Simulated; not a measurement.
# ZrC+ (quartet): PBE, r2SCAN, PBE0, B3LYP, wB97M-V, B2PLYP, RPA-PBE over vertical gaps between states, def2-SVP

How well do these functionals follow the top wave-function level for ZrC+ (quartet) over vertical gaps between states?

Computed with an electronic-structure code, Gaussian basis. Level: def2-SVP, all electrons in the functionals, frozen cores in the correlation of double hybrids and RPA.

The runs, in order: PBE, r2SCAN, PBE0, B3LYP, wB97M-V, B2PLYP, RPA-PBE, at charge 1, quartet; charge 1, doublet; charge 1, sextet.

11 further runs of the same task are left out: 6 for a known fault of the program, 2 that didn't finish, 3 set aside as unsound or not needed. Runs told in other sessions of the task aren't counted.

### Step 1. The geometry

The geometry is a PBE0/def2-TZVP stationary point (not a proven minimum). No spin-orbit coupling is included. Elements past krypton take def2 core potentials.

2 atoms, charge 1, spin multiplicity 4.

Atoms are counted from 1 here; the program's logs count them from 0.

Bond lengths: Zr1–C2 1.897 Å.

No dispersion term is added; wB97M-V holds VV10 nonlocal correlation. B3LYP takes the VWN-RPA correlation.

The geometry shown and the zero of energy belong to the point charge 1, quartet. The yardstick, UCCSDTQ, and other wave-function levels (R restricted, U unrestricted, valence and pair active spaces) come from earlier runs.

### Step 2. PBE, charge 1, quartet

in.yaml reads:

```yaml
crystal:
  periodic: [false, false, false]
  atoms:
    - {symbol: Zr, position_ang: [0.000000, 0.000000, 0.000000]}
    - {symbol: C, position_ang: [0.000000, 0.000000, 1.897000]}
basis:
  gaussian: {orbitals: def2-SVP}
total_charge: 1
magnetization: {spin_polarized: true, initial_magnetization: 3}
hamiltonian: {xc: {name: PBE}}
output: {orbitals: {seedname: orbitals}}
```

Launch:

```sh
dft run in.yaml --threads 1 --pin off --events-out ev --progress --plain --max-ram 4160MiB --backend cpu
```

What it wrote:

```text
Functional definition: PBE
  name "PBE"
  cite "Perdew, Burke & Ernzerhof, Phys. Rev. Lett. 77, 3865 (1996) doi:10.1103/PhysRevLett.77.3865"
  parent pbe
  parameter kappa = 0.804
  parameter beta = 0.06672455060314922
  exchange = pbe_x(kappa = kappa, mu = beta*pi^2/3)
  correlation = pbe_c(beta = beta)
436 factors; their error is unknown
mean field evaluation 1: about -2285.4158 eV, gradient 5.0e1 eV
mean field evaluation 2: about -2161.4044 eV, gradient 1.0e2 eV
mean field evaluation 4: about -2295.8952 eV, gradient 2.9e1 eV
mean field evaluation 8: about -2301.1679 eV, gradient 8.7e-2 eV
mean field evaluation 16: about -2301.1539 eV, gradient 1.0e-5 eV
mean field evaluation 32: about -2301.1560 eV, gradient 1.3e0 eV
mean field evaluation 64: about -2300.5383 eV, gradient 5.6e-1 eV
mean field evaluation 96: about -2301.1445 eV, gradient 1.1e0 eV
mean field evaluation 128: about -2301.0394 eV, gradient 1.5e0 eV
mean field -2301.15386603 eV, -84.5658447986 hartree, gradient 1.0e-5 eV, S^2 3.755328; 14 other end points of the search recorded, 0 dependent functions left out
reference -2301.15392294 eV, -84.5658468897 hartree; 10, 7 occupied and 35, 38 virtual orbitals, 436 factors
Total energy: -2301.15392294 eV, -84.5658468897 hartree
```

Wall time 8 s (1 thread of AMD EPYC 7R13, shared host).

From the report: ⟨S²⟩ of the determinant 3.755 (pure quartet: 3.75).

### Step 3. PBE, charge 1, doublet

Edit in.yaml of step 2 so:

```diff
@@ -8,3 +8,3 @@
 total_charge: 1
-magnetization: {spin_polarized: true, initial_magnetization: 3}
+magnetization: {spin_polarized: true, initial_magnetization: 1}
 hamiltonian: {xc: {name: PBE}}
```

The command is unchanged.

What it wrote, cut to the lines that bear on the results:

```text
Functional definition: PBE
  name "PBE"
  cite "Perdew, Burke & Ernzerhof, Phys. Rev. Lett. 77, 3865 (1996) doi:10.1103/PhysRevLett.77.3865"
  parent pbe
[...]
436 factors; their error is unknown
[...]
mean field -2301.93095394 eV, -84.5944022523 hartree, gradient 2.1e-5 eV, S^2 0.762683; 11 other end points of the search recorded, 0 dependent functions left out
reference -2301.93101552 eV, -84.5944045156 hartree; 9, 8 occupied and 36, 37 virtual orbitals, 436 factors
Total energy: -2301.93101552 eV, -84.5944045156 hartree
```

It took 9.5 s on 1 thread of AMD EPYC 7R13, shared host.

From the report: ⟨S²⟩ of the determinant 0.763 (pure doublet: 0.75).

From charge 1, quartet: -0.777 eV.

### Step 4. PBE, charge 1, sextet

Edit in.yaml of step 3 so:

```diff
@@ -8,3 +8,3 @@
 total_charge: 1
-magnetization: {spin_polarized: true, initial_magnetization: 1}
+magnetization: {spin_polarized: true, initial_magnetization: 5}
 hamiltonian: {xc: {name: PBE}}
```

Same command.

What it wrote:

```text
Functional definition: PBE
  name "PBE"
  cite "Perdew, Burke & Ernzerhof, Phys. Rev. Lett. 77, 3865 (1996) doi:10.1103/PhysRevLett.77.3865"
  parent pbe
  parameter kappa = 0.804
  parameter beta = 0.06672455060314922
  exchange = pbe_x(kappa = kappa, mu = beta*pi^2/3)
  correlation = pbe_c(beta = beta)
436 factors; their error is unknown
mean field evaluation 1: about -2293.4668 eV, gradient 3.0e1 eV
mean field evaluation 2: about -2273.7158 eV, gradient 6.1e1 eV
mean field evaluation 4: about -2299.6302 eV, gradient 5.8e0 eV
mean field evaluation 8: about -2299.8392 eV, gradient 4.4e-2 eV
mean field evaluation 16: about -2299.8392 eV, gradient 7.3e-5 eV
mean field evaluation 32: about -2299.8392 eV, gradient 1.6e-5 eV
mean field evaluation 64: about -2298.3820 eV, gradient 8.1e-2 eV
mean field evaluation 96: about -2299.7853 eV, gradient 5.8e-1 eV
mean field -2299.83922219 eV, -84.5175325286 hartree, gradient 1.1e-5 eV, S^2 8.751392; 7 other end points of the search recorded, 0 dependent functions left out
reference -2299.83926909 eV, -84.5175342520 hartree; 11, 6 occupied and 34, 39 virtual orbitals, 436 factors
Total energy: -2299.83926909 eV, -84.5175342520 hartree
```

Wall time 6 s (1 thread of AMD EPYC 7R13, shared host).

From the report: ⟨S²⟩ of the determinant 8.751 (pure sextet: 8.75).

From charge 1, quartet: +1.315 eV.

### Step 5. r2SCAN, charge 1, quartet

in.yaml reads:

```yaml
crystal:
  periodic: [false, false, false]
  atoms:
    - {symbol: Zr, position_ang: [0.000000, 0.000000, 0.000000]}
    - {symbol: C, position_ang: [0.000000, 0.000000, 1.897000]}
basis:
  gaussian: {orbitals: def2-SVP}
total_charge: 1
magnetization: {spin_polarized: true, initial_magnetization: 3}
hamiltonian: {xc: {name: r2SCAN}}
```

Launched as before.

What it wrote, cut to the lines that bear on the results:

```text
Functional definition: r2SCAN
  name "r2SCAN"
  cite "Furness, Kaplan, Ning, Perdew & Sun, J. Phys. Chem. Lett. 11, 8208 (2020) doi:10.1021/acs.jpclett.0c02405"
  cite "Furness, Kaplan, Ning, Perdew & Sun, J. Phys. Chem. Lett. 11, 9248 (2020) doi:10.1021/acs.jpclett.0c03077"
  parent r2scan
[...]
436 factors; their error is unknown
[...]
mean field -2302.18550327 eV, -84.6037567676 hartree, gradient 8.0e-6 eV, S^2 3.766189; 11 other end points of the search recorded, 0 dependent functions left out
reference -2302.18552626 eV, -84.6037576128 hartree; 10, 7 occupied and 35, 38 virtual orbitals, 436 factors
Total energy: -2302.18552626 eV, -84.6037576128 hartree
```

Run time: 11 s. Hardware: 1 thread of AMD EPYC 7R13, shared host.

From the report: ⟨S²⟩ of the determinant 3.766 (pure quartet: 3.75).

### Step 6. r2SCAN, charge 1, doublet

Edit in.yaml of step 5 so:

```diff
@@ -8,3 +8,4 @@
 total_charge: 1
-magnetization: {spin_polarized: true, initial_magnetization: 3}
+magnetization: {spin_polarized: true, initial_magnetization: 1}
 hamiltonian: {xc: {name: r2SCAN}}
+output: {forces: true}
```

Launched as before.

What it wrote, cut to the lines that bear on the results:

```text
Functional definition: r2SCAN
  name "r2SCAN"
  cite "Furness, Kaplan, Ning, Perdew & Sun, J. Phys. Chem. Lett. 11, 8208 (2020) doi:10.1021/acs.jpclett.0c02405"
  cite "Furness, Kaplan, Ning, Perdew & Sun, J. Phys. Chem. Lett. 11, 9248 (2020) doi:10.1021/acs.jpclett.0c03077"
  parent r2scan
[...]
436 factors; their error is unknown
[...]
mean field -2302.75909956 eV, -84.6248360428 hartree, gradient 1.5e-5 eV, S^2 0.806622; 12 other end points of the search recorded, 0 dependent functions left out
[...]
reference -2302.75912589 eV, -84.6248370101 hartree; 9, 8 occupied and 36, 37 virtual orbitals, 436 factors
Total energy: -2302.75912589 eV, -84.6248370101 hartree
Atom 0 at     0.000000     0.000000     0.000000 Å, force     0.000000    -0.000000     3.523336 eV/Å
Atom 1 at     0.000000     0.000000     1.897000 Å, force    -0.000000     0.000000    -3.523336 eV/Å
Dipole moment:     0.000000     0.000000    -1.102710 e Å
```

Run time: 13 s. Hardware: 1 thread of AMD EPYC 7R13, shared host.

From the report: ⟨S²⟩ of the determinant 0.807 (pure doublet: 0.75).

From charge 1, quartet: -0.574 eV.

### Step 7. r2SCAN, charge 1, sextet

Edit in.yaml of step 6 so:

```diff
@@ -8,3 +8,3 @@
 total_charge: 1
-magnetization: {spin_polarized: true, initial_magnetization: 1}
+magnetization: {spin_polarized: true, initial_magnetization: 5}
 hamiltonian: {xc: {name: r2SCAN}}
```

The command is unchanged.

What it wrote, cut to the lines that bear on the results:

```text
Functional definition: r2SCAN
  name "r2SCAN"
  cite "Furness, Kaplan, Ning, Perdew & Sun, J. Phys. Chem. Lett. 11, 8208 (2020) doi:10.1021/acs.jpclett.0c02405"
  cite "Furness, Kaplan, Ning, Perdew & Sun, J. Phys. Chem. Lett. 11, 9248 (2020) doi:10.1021/acs.jpclett.0c03077"
  parent r2scan
[...]
436 factors; their error is unknown
[...]
mean field -2301.20525716 eV, -84.5677333877 hartree, gradient 2.3e-6 eV, S^2 8.753197; 5 other end points of the search recorded, 0 dependent functions left out
[...]
reference -2301.20527430 eV, -84.5677340176 hartree; 11, 6 occupied and 34, 39 virtual orbitals, 436 factors
Total energy: -2301.20527430 eV, -84.5677340176 hartree
Atom 0 at     0.000000     0.000000     0.000000 Å, force     0.000000    -0.000000    -5.411387 eV/Å
Atom 1 at     0.000000     0.000000     1.897000 Å, force    -0.000000     0.000000     5.411387 eV/Å
Dipole moment:     0.000000     0.000000    -0.419646 e Å
```

It took 14 s on 1 thread of AMD EPYC 7R13, shared host.

From the report: ⟨S²⟩ of the determinant 8.753 (pure sextet: 8.75).

From charge 1, quartet: +0.980 eV.

### Step 8. PBE0, charge 1, quartet

Edit in.yaml of step 7 so:

```diff
@@ -8,4 +8,4 @@
 total_charge: 1
-magnetization: {spin_polarized: true, initial_magnetization: 5}
-hamiltonian: {xc: {name: r2SCAN}}
-output: {forces: true}
+magnetization: {spin_polarized: true, initial_magnetization: 3}
+hamiltonian: {xc: {name: PBE0}}
+output: {orbitals: {seedname: orbitals}}
```

The command is unchanged.

What it wrote, cut to the lines that bear on the results:

```text
Functional definition: PBE0
  name "PBE0"
  cite "Adamo & Barone, J. Chem. Phys. 110, 6158 (1999) doi:10.1063/1.478522"
  cite "Perdew, Burke & Ernzerhof, Phys. Rev. Lett. 77, 3865 (1996) doi:10.1103/PhysRevLett.77.3865"
  parent pbe
[...]
476 factors; integrals over basis functions are off by at most 9.2e-4 eV
[...]
mean field -2300.52337210 eV, -84.5426745738 hartree, gradient 1.8e-5 eV, S^2 3.761040; 4 other end points of the search recorded, 0 dependent functions left out
reference -2300.52341412 eV, -84.5426761182 hartree; 10, 7 occupied and 35, 38 virtual orbitals, 476 factors
Total energy: -2300.52341412 eV, -84.5426761182 hartree
```

Wall time 2.6 s (1 thread of AMD EPYC 7R13, shared host).

From the report: ⟨S²⟩ of the determinant 3.761 (pure quartet: 3.75).

### Step 9. PBE0, charge 1, doublet

Edit in.yaml of step 8 so:

```diff
@@ -8,4 +8,4 @@
 total_charge: 1
-magnetization: {spin_polarized: true, initial_magnetization: 3}
+magnetization: {spin_polarized: true, initial_magnetization: 1}
 hamiltonian: {xc: {name: PBE0}}
-output: {orbitals: {seedname: orbitals}}
+output: {forces: true, orbitals: {seedname: orbitals}}
```

The command is unchanged.

What it wrote, cut to the lines that bear on the results:

```text
Functional definition: PBE0
  name "PBE0"
  cite "Adamo & Barone, J. Chem. Phys. 110, 6158 (1999) doi:10.1063/1.478522"
  cite "Perdew, Burke & Ernzerhof, Phys. Rev. Lett. 77, 3865 (1996) doi:10.1103/PhysRevLett.77.3865"
  parent pbe
[...]
476 factors; integrals over basis functions are off by at most 9.2e-4 eV
[...]
mean field -2301.12585372 eV, -84.5648153650 hartree, gradient 2.3e-5 eV, S^2 0.796748; 4 other end points of the search recorded, 0 dependent functions left out
[...]
reference -2301.12589864 eV, -84.5648170159 hartree; 9, 8 occupied and 36, 37 virtual orbitals, 476 factors
Total energy: -2301.12589864 eV, -84.5648170159 hartree
Atom 0 at     0.000000     0.000000     0.000000 Å, force    -0.000000    -0.000000     3.901684 eV/Å
Atom 1 at     0.000000     0.000000     1.897000 Å, force     0.000000     0.000000    -3.901684 eV/Å
Dipole moment:     0.000000     0.000000    -1.104471 e Å
```

Run time: 2.4 s. Hardware: 1 thread of AMD EPYC 7R13, shared host.

From the report: ⟨S²⟩ of the determinant 0.797 (pure doublet: 0.75).

From charge 1, quartet: -0.602 eV.

### Step 10. PBE0, charge 1, sextet

Edit in.yaml of step 9 so:

```diff
@@ -8,3 +8,3 @@
 total_charge: 1
-magnetization: {spin_polarized: true, initial_magnetization: 1}
+magnetization: {spin_polarized: true, initial_magnetization: 5}
 hamiltonian: {xc: {name: PBE0}}
```

Same command.

What it wrote, cut to the lines that bear on the results:

```text
Functional definition: PBE0
  name "PBE0"
  cite "Adamo & Barone, J. Chem. Phys. 110, 6158 (1999) doi:10.1063/1.478522"
  cite "Perdew, Burke & Ernzerhof, Phys. Rev. Lett. 77, 3865 (1996) doi:10.1103/PhysRevLett.77.3865"
  parent pbe
[...]
476 factors; integrals over basis functions are off by at most 9.2e-4 eV
[...]
mean field -2299.47160681 eV, -84.5040229124 hartree, gradient 4.0e-6 eV, S^2 8.751815; 3 other end points of the search recorded, 0 dependent functions left out
[...]
reference -2299.47164088 eV, -84.5040241646 hartree; 11, 6 occupied and 34, 39 virtual orbitals, 476 factors
Total energy: -2299.47164088 eV, -84.5040241646 hartree
Atom 0 at     0.000000     0.000000     0.000000 Å, force     0.000000    -0.000000    -5.108434 eV/Å
Atom 1 at     0.000000     0.000000     1.897000 Å, force    -0.000000     0.000000     5.108434 eV/Å
Dipole moment:     0.000000     0.000000    -0.449803 e Å
```

Wall time 2.3 s (1 thread of AMD EPYC 7R13, shared host).

From the report: ⟨S²⟩ of the determinant 8.752 (pure sextet: 8.75).

From charge 1, quartet: +1.052 eV.

### Step 11. B3LYP, charge 1, quartet

in.yaml reads:

```yaml
crystal:
  periodic: [false, false, false]
  atoms:
    - {symbol: Zr, position_ang: [0.000000, 0.000000, 0.000000]}
    - {symbol: C, position_ang: [0.000000, 0.000000, 1.897000]}
basis:
  gaussian: {orbitals: def2-SVP}
total_charge: 1
magnetization: {spin_polarized: true, initial_magnetization: 3}
hamiltonian: {xc: {name: B3LYP}}
```

Same command.

What it wrote, cut to the lines that bear on the results:

```text
Functional definition: B3LYP
  name "B3LYP"
  cite "Stephens, Devlin, Chabalowski & Frisch, J. Phys. Chem. 98, 11623 (1994) doi:10.1021/j100096a001"
  cite "Becke, Phys. Rev. A 38, 3098 (1988) doi:10.1103/PhysRevA.38.3098"
  cite "Lee, Yang & Parr, Phys. Rev. B 37, 785 (1988) doi:10.1103/PhysRevB.37.785"
  cite "Vosko, Wilk & Nusair, Can. J. Phys. 58, 1200 (1980) doi:10.1139/p80-159"
[...]
476 factors; integrals over basis functions are off by at most 9.2e-4 eV
[...]
mean field -2302.49723643 eV, -84.6152127502 hartree, gradient 1.9e-5 eV, S^2 3.759711; 4 other end points of the search recorded, 0 dependent functions left out
reference -2302.49746740 eV, -84.6152212382 hartree; 10, 7 occupied and 35, 38 virtual orbitals, 476 factors
Total energy: -2302.49746740 eV, -84.6152212382 hartree
```

Run time: 2.4 s. Hardware: 1 thread of AMD EPYC 7R13, shared host.

From the report: ⟨S²⟩ of the determinant 3.760 (pure quartet: 3.75).

### Step 12. B3LYP, charge 1, doublet

Edit in.yaml of step 11 so:

```diff
@@ -8,3 +8,3 @@
 total_charge: 1
-magnetization: {spin_polarized: true, initial_magnetization: 3}
+magnetization: {spin_polarized: true, initial_magnetization: 1}
 hamiltonian: {xc: {name: B3LYP}}
```

Launched as before.

What it wrote, cut to the lines that bear on the results:

```text
Functional definition: B3LYP
  name "B3LYP"
  cite "Stephens, Devlin, Chabalowski & Frisch, J. Phys. Chem. 98, 11623 (1994) doi:10.1021/j100096a001"
  cite "Becke, Phys. Rev. A 38, 3098 (1988) doi:10.1103/PhysRevA.38.3098"
  cite "Lee, Yang & Parr, Phys. Rev. B 37, 785 (1988) doi:10.1103/PhysRevB.37.785"
  cite "Vosko, Wilk & Nusair, Can. J. Phys. 58, 1200 (1980) doi:10.1139/p80-159"
[...]
480 factors; their error is unknown
[...]
mean field -2303.15985362 eV, -84.6395634826 hartree, gradient 2.0e-5 eV, S^2 0.777171; 4 other end points of the search recorded, 0 dependent functions left out
reference -2303.16011275 eV, -84.6395730056 hartree; 9, 8 occupied and 36, 37 virtual orbitals, 480 factors
Total energy: -2303.16011275 eV, -84.6395730056 hartree
```

Wall time 2 s (1 thread of AMD EPYC 7R13, shared host).

From the report: ⟨S²⟩ of the determinant 0.777 (pure doublet: 0.75).

From charge 1, quartet: -0.663 eV.

### Step 13. B3LYP, charge 1, sextet

Edit in.yaml of step 12 so:

```diff
@@ -8,3 +8,3 @@
 total_charge: 1
-magnetization: {spin_polarized: true, initial_magnetization: 1}
+magnetization: {spin_polarized: true, initial_magnetization: 5}
 hamiltonian: {xc: {name: B3LYP}}
```

Launched as before.

What it wrote, cut to the lines that bear on the results:

```text
Functional definition: B3LYP
  name "B3LYP"
  cite "Stephens, Devlin, Chabalowski & Frisch, J. Phys. Chem. 98, 11623 (1994) doi:10.1021/j100096a001"
  cite "Becke, Phys. Rev. A 38, 3098 (1988) doi:10.1103/PhysRevA.38.3098"
  cite "Lee, Yang & Parr, Phys. Rev. B 37, 785 (1988) doi:10.1103/PhysRevB.37.785"
  cite "Vosko, Wilk & Nusair, Can. J. Phys. 58, 1200 (1980) doi:10.1139/p80-159"
[...]
476 factors; integrals over basis functions are off by at most 9.2e-4 eV
[...]
mean field -2301.31069678 eV, -84.5716082224 hartree, gradient 2.5e-5 eV, S^2 8.751995; 2 other end points of the search recorded, 0 dependent functions left out
reference -2301.31089278 eV, -84.5716154252 hartree; 11, 6 occupied and 34, 39 virtual orbitals, 476 factors
Total energy: -2301.31089278 eV, -84.5716154252 hartree
```

Wall time 1.5 s (1 thread of AMD EPYC 7R13, shared host).

From the report: ⟨S²⟩ of the determinant 8.752 (pure sextet: 8.75).

From charge 1, quartet: +1.187 eV.

### Step 14. wB97M-V, charge 1, quartet

Edit in.yaml of step 13 so:

```diff
@@ -8,3 +8,4 @@
 total_charge: 1
-magnetization: {spin_polarized: true, initial_magnetization: 5}
-hamiltonian: {xc: {name: B3LYP}}
+magnetization: {spin_polarized: true, initial_magnetization: 3}
+hamiltonian: {xc: {name: wB97M-V}}
+output: {orbitals: {seedname: orbitals}}
```

Same command.

What it wrote, cut to the lines that bear on the results:

```text
Functional definition: wB97M-V
  name "wB97M-V"
  cite "Mardirossian & Head-Gordon, J. Chem. Phys. 144, 214110 (2016) doi:10.1063/1.4952647"
  cite "Becke, J. Chem. Phys. 107, 8554 (1997) doi:10.1063/1.475007"
  cite "Vydrov & Van Voorhis, J. Chem. Phys. 133, 244103 (2010) doi:10.1063/1.3521275"
  # Of w^i u^j: cxij and so on, Table III.
[...]
  gx(w, u) = 1 - cx + cx01*u + cx10*w
  gss(w, u) = css00 + css04*u^4 + css10*w + css20*w^2 + css43*w^4*u^3
  gos(w, u) = cos00 + cos10*w + (cos20 + cos21*u)*w^2 + (cos60 + cos61*u)*w^6
[...]
      + integral(e_c_pw_mod_opposite_spin*gos(b97_w_opposite, b97_u_opposite)) + vv10(b, c)
465 factors; their error is unknown
118 factors; integrals over basis functions are off by at most 7.2e-5 eV
[...]
mean field -2299.37259191 eV, -84.5003841818 hartree, gradient 1.2e-5 eV, S^2 3.775219; 4 other end points of the search recorded, 0 dependent functions left out
reference -2299.37265759 eV, -84.5003865957 hartree; 10, 7 occupied and 35, 38 virtual orbitals, 465 factors
Total energy: -2299.37265759 eV, -84.5003865957 hartree
```

Run time: 13 s. Hardware: 1 thread of AMD EPYC 7R13, shared host; peak memory 0.29 GiB.

From the report: ⟨S²⟩ of the determinant 3.775 (pure quartet: 3.75).

### Step 15. wB97M-V, charge 1, doublet

Edit in.yaml of step 14 so:

```diff
@@ -8,4 +8,4 @@
 total_charge: 1
-magnetization: {spin_polarized: true, initial_magnetization: 3}
+magnetization: {spin_polarized: true, initial_magnetization: 1}
 hamiltonian: {xc: {name: wB97M-V}}
-output: {orbitals: {seedname: orbitals}}
+output: {forces: true, orbitals: {seedname: orbitals}}
```

The command is unchanged.

What it wrote, cut to the lines that bear on the results:

```text
Functional definition: wB97M-V
  name "wB97M-V"
  cite "Mardirossian & Head-Gordon, J. Chem. Phys. 144, 214110 (2016) doi:10.1063/1.4952647"
  cite "Becke, J. Chem. Phys. 107, 8554 (1997) doi:10.1063/1.475007"
  cite "Vydrov & Van Voorhis, J. Chem. Phys. 133, 244103 (2010) doi:10.1063/1.3521275"
  # Of w^i u^j: cxij and so on, Table III.
[...]
  gx(w, u) = 1 - cx + cx01*u + cx10*w
  gss(w, u) = css00 + css04*u^4 + css10*w + css20*w^2 + css43*w^4*u^3
  gos(w, u) = cos00 + cos10*w + (cos20 + cos21*u)*w^2 + (cos60 + cos61*u)*w^6
[...]
      + integral(e_c_pw_mod_opposite_spin*gos(b97_w_opposite, b97_u_opposite)) + vv10(b, c)
476 factors; integrals over basis functions are off by at most 9.2e-4 eV
118 factors; integrals over basis functions are off by at most 7.2e-5 eV
[...]
mean field -2300.01025284 eV, -84.5238177890 hartree, gradient 6.5e-6 eV, S^2 0.815997; 3 other end points of the search recorded, 0 dependent functions left out
[...]
reference -2300.01032809 eV, -84.5238205545 hartree; 9, 8 occupied and 36, 37 virtual orbitals, 476 factors
Total energy: -2300.01032809 eV, -84.5238205545 hartree
Atom 0 at     0.000000     0.000000     0.000000 Å, force    -0.000000    -0.000000     4.041794 eV/Å
Atom 1 at     0.000000     0.000000     1.897000 Å, force     0.000000     0.000000    -4.041794 eV/Å
Dipole moment:     0.000000     0.000000    -1.143209 e Å
```

Run time: 10 s. Hardware: 1 thread of AMD EPYC 7R13, shared host; peak memory 0.28 GiB.

From the report: ⟨S²⟩ of the determinant 0.816 (pure doublet: 0.75).

From charge 1, quartet: -0.638 eV.

[end of part 1 of 2]
